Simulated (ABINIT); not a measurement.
# MoRu (P-6m2) in ABINIT: single point with PBEsol

Aim: the single point of MoRu with PBEsol.

All numbers are computed with ABINIT 10.8.3 (patched build); they aren't measurements. Logs are shortened: lines on timing, memory, paths and dates and some standing lists are left out, and cuts for length are marked. The log counts tension as positive stress, the text compression.

## Step 1: Starting point

The structure is hexagonal, space group P-6m2 (No. 187). Conventional cell: a = 2.777 Å, b = 2.777 Å, c = 4.464 Å, α = 90.00°, β = 90.00°, γ = 120.00°. Ru (site symmetry -6m2) is surrounded by 6 Mo at 2.75 Å and 6 Ru at 2.78 Å. Around Mo (site symmetry -6m2) lie 6 Ru at 2.75 Å and 6 Mo at 2.78 Å.

The cell comes from a database or a generator and needn't be the stable form of this composition.

## Step 2: Single point, PBEsol

Input file run.abi:

```
# Pseudopotentials
pp_dirpath "./"
pseudos "Ru.upf, Mo.upf"

# Structure
acell 3*1.0
rprim
     5.2485532989     0.0000000000     0.0000000000
    -2.6242766495     4.5453804900     0.0000000000
     0.0000000000     0.0000000000     8.4351837306
ntypat 2
znucl 44 42
natom 2
typat 1 2
xred
     0.3333333333     0.6666666667     0.5000000000
     0.6666666667     0.3333333333     0.0000000000

# Plane-wave basis
ecut 38.0

# k points
kptopt 1
ngkpt 8 8 4
nshiftk 1
shiftk 0.0 0.0 0.0

# Exchange and correlation
ixc -116133

# Bands and occupations
nband 19
occopt 3
tsmear 0.05 eV

# SCF cycle
nstep 100
tolvrs 1.0e-10

# Output
iomode 3
prtwf 0
prtden 0
prteig 0
prtebands 0
enunit 2
```

Potentials or basis: PseudoDojo NC SR PBEsol v0.4.1 standard.

On the command line:

```
mpirun --bind-to none -np 4 abinit run.abi > log 2>&1
```

run.abo:

```text
.Version 10.8.3 of ABINIT
 Symmetries : space group P-6 m 2 (#187); Bravais hP (primitive hexag.)
================================================================================
 Values of the parameters that define the memory need of the present run
     intxc =       0    ionmov =       0      iscf =       7    lmnmax =       6
     lnmax =       6     mgfft =      48  mpssoang =       3    mqgrid =    3001
     natom =       2  nloc_mem =       1    nspden =       1   nspinor =       1
    nsppol =       1      nsym =      12    n1xccc =    2501    ntypat =       2
    occopt =       3   xclevel =       2
       mpw =        2266          nfft =       43200          nkpt =          30
================================================================================
================================================================================

--------------------------------------------------------------------------------
------------- Echo of variables that govern the present computation ------------
--------------------------------------------------------------------------------
 -outvars: echo values of preprocessed input variables --------
            acell      1.0000000000E+00  1.0000000000E+00  1.0000000000E+00 Bohr
              amu      1.01070000E+02  9.59400000E+01
             ecut      3.80000000E+01 Hartree
           enunit           2
              ixc     -116133
         kptrlatt        8    0    0      0    8    0      0    0    4
          kptrlen      3.37407349E+01
            natom           2
            nband          19
            ngfft          30      30      48
             nkpt          30
            nstep         100
             nsym          12
           ntypat           2
           occopt           3
           prtden           0
        prtebands           0
           prteig           0
            prtwf           0
            rprim      5.2485532989E+00  0.0000000000E+00  0.0000000000E+00
                      -2.6242766495E+00  4.5453804900E+00  0.0000000000E+00
                       0.0000000000E+00  0.0000000000E+00  8.4351837306E+00
          spgroup         187
           tolvrs      1.00000000E-10
           tsmear      1.83746611E-03 Hartree
            typat      1  2
           xangst     -1.5650996197E-10  1.6035411791E+00  2.2318534985E+00
                       1.3887073969E+00  8.0177058960E-01  0.0000000000E+00
            xcart     -2.9576096409E-10  3.0302536602E+00  4.2175918653E+00
                       2.6242766492E+00  1.5151268302E+00  0.0000000000E+00
             xred      3.3333333330E-01  6.6666666670E-01  5.0000000000E-01
                       6.6666666663E-01  3.3333333337E-01  0.0000000000E+00
            znucl       44.00000   42.00000

================================================================================

 chkinp: Checking input parameters for consistency.

================================================================================
== DATASET  1 ==================================================================

--- !DatasetInfo
iteration_state: {dtset: 1, }
dimensions: {natom: 2, nkpt: 30, mband: 19, nsppol: 1, nspinor: 1, nspden: 1, mpw: 2266, }
cutoff_energies: {ecut:  38.0, pawecutdg:  -1.0, }
electrons: {nelect:   3.00000000E+01, charge:   0.00000000E+00, occopt:   3.00000000E+00, tsmear:   1.83746611E-03, }
meta: {optdriver: 0, ionmov: 0, optcell: 0, iscf: 7, paral_kgb: 0, }
...

 Real(R)+Recip(G) space primitive vectors, cartesian coordinates (Bohr,Bohr^-1):
 R(1)=  5.2485533  0.0000000  0.0000000  G(1)=  0.1905287  0.1100018  0.0000000
 R(2)= -2.6242766  4.5453805  0.0000000  G(2)=  0.0000000  0.2200036  0.0000000
 R(3)=  0.0000000  0.0000000  8.4351837  G(3)=  0.0000000  0.0000000  0.1185511
 Unit cell volume ucvol=  2.0123541E+02 bohr^3
 Angles (23,13,12)=  9.00000000E+01  9.00000000E+01  1.20000000E+02 degrees

 getcut: wavevector=  0.0000  0.0000  0.0000  ngfft=  30  30  48
         ecut(hartree)=     38.000   => boxcut(ratio)=   2.05064

--- Pseudopotential description ------------------------------------------------
- pspini: atom type   1  psp file is ./Ru.upf
12 -116133 2 -1 1584                          pspcod,pspxc,lmax,lloc,mmax
     nproj     2     2     2

- pspini: atom type   2  psp file is ./Mo.upf
12 -116133 2 -1 1640                          pspcod,pspxc,lmax,lloc,mmax
     nproj     2     2     2

   1.08581326E+03                                ecore*ucvol(ha*bohr**3)
--------------------------------------------------------------------------------

================================================================================

--- !BeginCycle
iteration_state: {dtset: 1, }
solver: {iscf: 7, nstep: 100, nline: 4, wfoptalg: 0, }
tolerances: {tolvrs: 1.00E-10, }
...

     iter   Etot(hartree)      deltaE(h)  residm     vres2
 ETOT  1  -171.10921800162    -1.711E+02 2.566E-01 3.097E+02
 ETOT  2  -170.48730678580     6.219E-01 2.106E-01 6.150E+03
 ETOT  3  -171.24515103195    -7.578E-01 1.857E-02 4.113E+02
 ETOT  4  -171.29501614445    -4.987E-02 7.430E-03 3.137E+00
 ETOT  5  -171.29536917665    -3.530E-04 1.327E-03 2.853E-01
 ETOT  6  -171.29539776004    -2.858E-05 1.043E-03 3.818E-02
 ETOT  7  -171.29540201212    -4.252E-06 3.583E-04 9.528E-04
 ETOT  8  -171.29540212765    -1.155E-07 2.848E-04 2.034E-05
 ETOT  9  -171.29540213124    -3.596E-09 3.035E-04 4.622E-07
 ETOT 10  -171.29540213144    -1.955E-10 2.824E-04 1.932E-08
 ETOT 11  -171.29540213146    -2.120E-11 2.911E-04 1.227E-09
 ETOT 12  -171.29540213146    -1.990E-12 2.536E-04 1.411E-11

 At SCF step   12       vres2   =  1.41E-11 < tolvrs=  1.00E-10 =>converged.

 Cartesian components of stress tensor (hartree/bohr^3)
  sigma(1 1)=  3.92170532E-04  sigma(3 2)=  0.00000000E+00
  sigma(2 2)=  3.92170532E-04  sigma(3 1)=  0.00000000E+00
  sigma(3 3)=  4.53490813E-04  sigma(2 1)=  2.99261839E-13

--- !ResultsGS
iteration_state: {dtset: 1, }
comment   : Summary of ground state results
lattice_vectors:
- [  5.2485533,   0.0000000,   0.0000000, ]
- [ -2.6242766,   4.5453805,   0.0000000, ]
- [  0.0000000,   0.0000000,   8.4351837, ]
lattice_lengths: [   5.24855,    5.24855,    8.43518, ]
lattice_angles: [ 90.000,  90.000, 120.000, ] # degrees, (23, 13, 12)
lattice_volume:   2.0123541E+02
convergence: {deltae: -1.990E-12, res2:  1.411E-11, residm:  2.536E-04, diffor: null, }
etotal    :  -1.71295402E+02
entropy   :   0.00000000E+00
fermie    :   6.04390307E-01
cartesian_stress_tensor: # hartree/bohr^3
- [  3.92170532E-04,   2.99261839E-13,   0.00000000E+00, ]
- [  2.99261839E-13,   3.92170532E-04,   0.00000000E+00, ]
- [  0.00000000E+00,   0.00000000E+00,   4.53490813E-04, ]
pressure_GPa:  -1.2139E+01
xred      :
- [  3.3333E-01,   6.6667E-01,   5.0000E-01, Ru]
- [  6.6667E-01,   3.3333E-01,   0.0000E+00, Mo]
cartesian_forces: # hartree/bohr
- [ -0.00000000E+00,   2.42643600E-25,  -0.00000000E+00, ]
- [ -0.00000000E+00,  -2.42643600E-25,  -0.00000000E+00, ]
force_length_stats: {min:   2.42643600E-25, max:   2.42643600E-25, mean:   2.42643600E-25, }
...

 Integrated electronic density in atomic spheres:
 ------------------------------------------------
 Atom  Sphere_radius  Integrated_density
    1        2.00000         12.86230549
    2        2.00000         10.51774635
================================================================================

 ----iterations are completed or convergence reached----

 Mean square residual over all n,k,spin=   61.748E-08; max=  25.358E-05
 reduced coordinates (array xred) for    2 atoms
       0.333333333300      0.666666666700      0.500000000000
       0.666666666633      0.333333333367      0.000000000000
 rms dE/dt=  9.0052E-25; max dE/dt=  0.0000E+00; dE/dt below (all hartree)
    1       0.000000000000     -0.000000000000      0.000000000000
    2       0.000000000000      0.000000000000      0.000000000000

 cartesian coordinates (angstrom) at end:
    1     -0.00000000015651     1.60354117911972     2.23185349849252
    2      1.38870739690402     0.80177058959995     0.00000000000000

 cartesian forces (hartree/bohr) at end:
    1     -0.00000000000000     0.00000000000000    -0.00000000000000
    2     -0.00000000000000    -0.00000000000000    -0.00000000000000
 frms,max,avg= 1.4009035E-25 2.4264360E-25   0.000E+00  0.000E+00  0.000E+00 h/b

 cartesian forces (eV/Angstrom) at end:
    1     -0.00000000000000     0.00000000000000    -0.00000000000000
    2     -0.00000000000000    -0.00000000000000    -0.00000000000000
 frms,max,avg= 7.2037353E-24 1.2477236E-23   0.000E+00  0.000E+00  0.000E+00 e/A
 length scales=  1.000000000000  1.000000000000  1.000000000000 bohr
              =  0.529177210544  0.529177210544  0.529177210544 angstroms
 Fermi (or HOMO) energy (hartree) =   0.60439   Average Vxc (hartree)=  -0.51634
 Eigenvalues (hartree) for nkpt=  30  k points:
 kpt#   1, nband= 19, wtk=  0.00391, kpt=  0.0000  0.0000  0.0000 (reduced coord)
  -2.05438   -1.62488   -0.95281   -0.94143   -0.94143   -0.67340   -0.64848   -0.64848
   0.34236    0.41553    0.54024    0.54024    0.55469    0.59295    0.59295    0.59299
   0.59299    0.66320    0.71149
      occupation numbers for kpt#   1
   2.00000    2.00000    2.00000    2.00000    2.00000    2.00000    2.00000    2.00000
   2.00000    2.00000    2.00000    2.00000    2.00000    1.99605    1.99605    1.99597
   1.99597    0.00000    0.00000
 prteigrs : prtvol=0 or 1, do not print more k-points.

 Fermi (or HOMO) energy (eV) =  16.44630   Average Vxc (eV)= -14.05019
 Eigenvalues (   eV  ) for nkpt=  30  k points:
 kpt#   1, nband= 19, wtk=  0.00391, kpt=  0.0000  0.0000  0.0000 (reduced coord)
 -55.90249  -44.21519  -25.92733  -25.61757  -25.61757  -18.32417  -17.64603  -17.64603
   9.31609   11.30708   14.70065   14.70065   15.09382   16.13506   16.13506   16.13608
  16.13608   18.04667   19.36049
 prteigrs : prtvol=0 or 1, do not print more k-points.

--- !EnergyTerms
iteration_state     : {dtset: 1, }
comment             : Components of total free energy in Hartree
kinetic             :  5.47463925250279E+01
hartree             :  2.42654075735630E+01
xc                  : -2.71966015175095E+01
Ewald energy        : -1.39954346873306E+02
psp_core            :  5.39573659162254E+00
local_psp           : -1.04754924863005E+02
non_local_psp       :  1.62033524039657E+01
internal            : -1.71294984159642E+02
'-kT*entropy'       : -4.17971817817140E-04
total_energy        : -1.71295402131460E+02
total_energy_eV     : -4.66118534955979E+03
band_energy         : -9.91707472570038E+00
...

 Cartesian components of stress tensor (hartree/bohr^3)
  sigma(1 1)=  3.92170532E-04  sigma(3 2)=  0.00000000E+00
  sigma(2 2)=  3.92170532E-04  sigma(3 1)=  0.00000000E+00
  sigma(3 3)=  4.53490813E-04  sigma(2 1)=  2.99261839E-13

-Cartesian components of stress tensor (GPa)         [Pressure= -1.2139E+01 GPa]
- sigma(1 1)=  1.15380554E+01  sigma(3 2)=  0.00000000E+00
- sigma(2 2)=  1.15380554E+01  sigma(3 1)=  0.00000000E+00
- sigma(3 3)=  1.33421604E+01  sigma(2 1)=  8.80458727E-09

== END DATASET(S) ==============================================================
================================================================================

 -outvars: echo values of variables after computation  --------
            acell      1.0000000000E+00  1.0000000000E+00  1.0000000000E+00 Bohr
           etotal     -1.7129540213E+02
            fcart     -0.0000000000E+00  2.4264359955E-25 -0.0000000000E+00
                      -0.0000000000E+00 -2.4264359955E-25 -0.0000000000E+00
            rprim      5.2485532989E+00  0.0000000000E+00  0.0000000000E+00
                      -2.6242766495E+00  4.5453804900E+00  0.0000000000E+00
                       0.0000000000E+00  0.0000000000E+00  8.4351837306E+00
           strten      3.9217053216E-04  3.9217053172E-04  4.5349081313E-04
                       0.0000000000E+00  0.0000000000E+00  2.9926183853E-13
           xangst     -1.5650996197E-10  1.6035411791E+00  2.2318534985E+00
                       1.3887073969E+00  8.0177058960E-01  0.0000000000E+00
             xred      3.3333333330E-01  6.6666666670E-01  5.0000000000E-01
                       6.6666666663E-01  3.3333333337E-01  0.0000000000E+00
 Calculation completed.
```

Run time: 12 s. Hardware: 4 MPI ranks of Arm Neoverse V2, shared host; peak memory 0.28 GiB.

Results:

```
Free energy                                           : -4661.1853 eV
Pressure                                              : -12.1 GPa
Band gap on the k mesh                                : none (metal or under the smearing width)
Valence electrons inside the program's atomic spheres : Ru 12.86; Mo 10.52
```

Stress tensor (GPa, compression positive):
```
-11.54   0.00   0.00
  0.00 -11.54   0.00
  0.00   0.00 -13.34
```
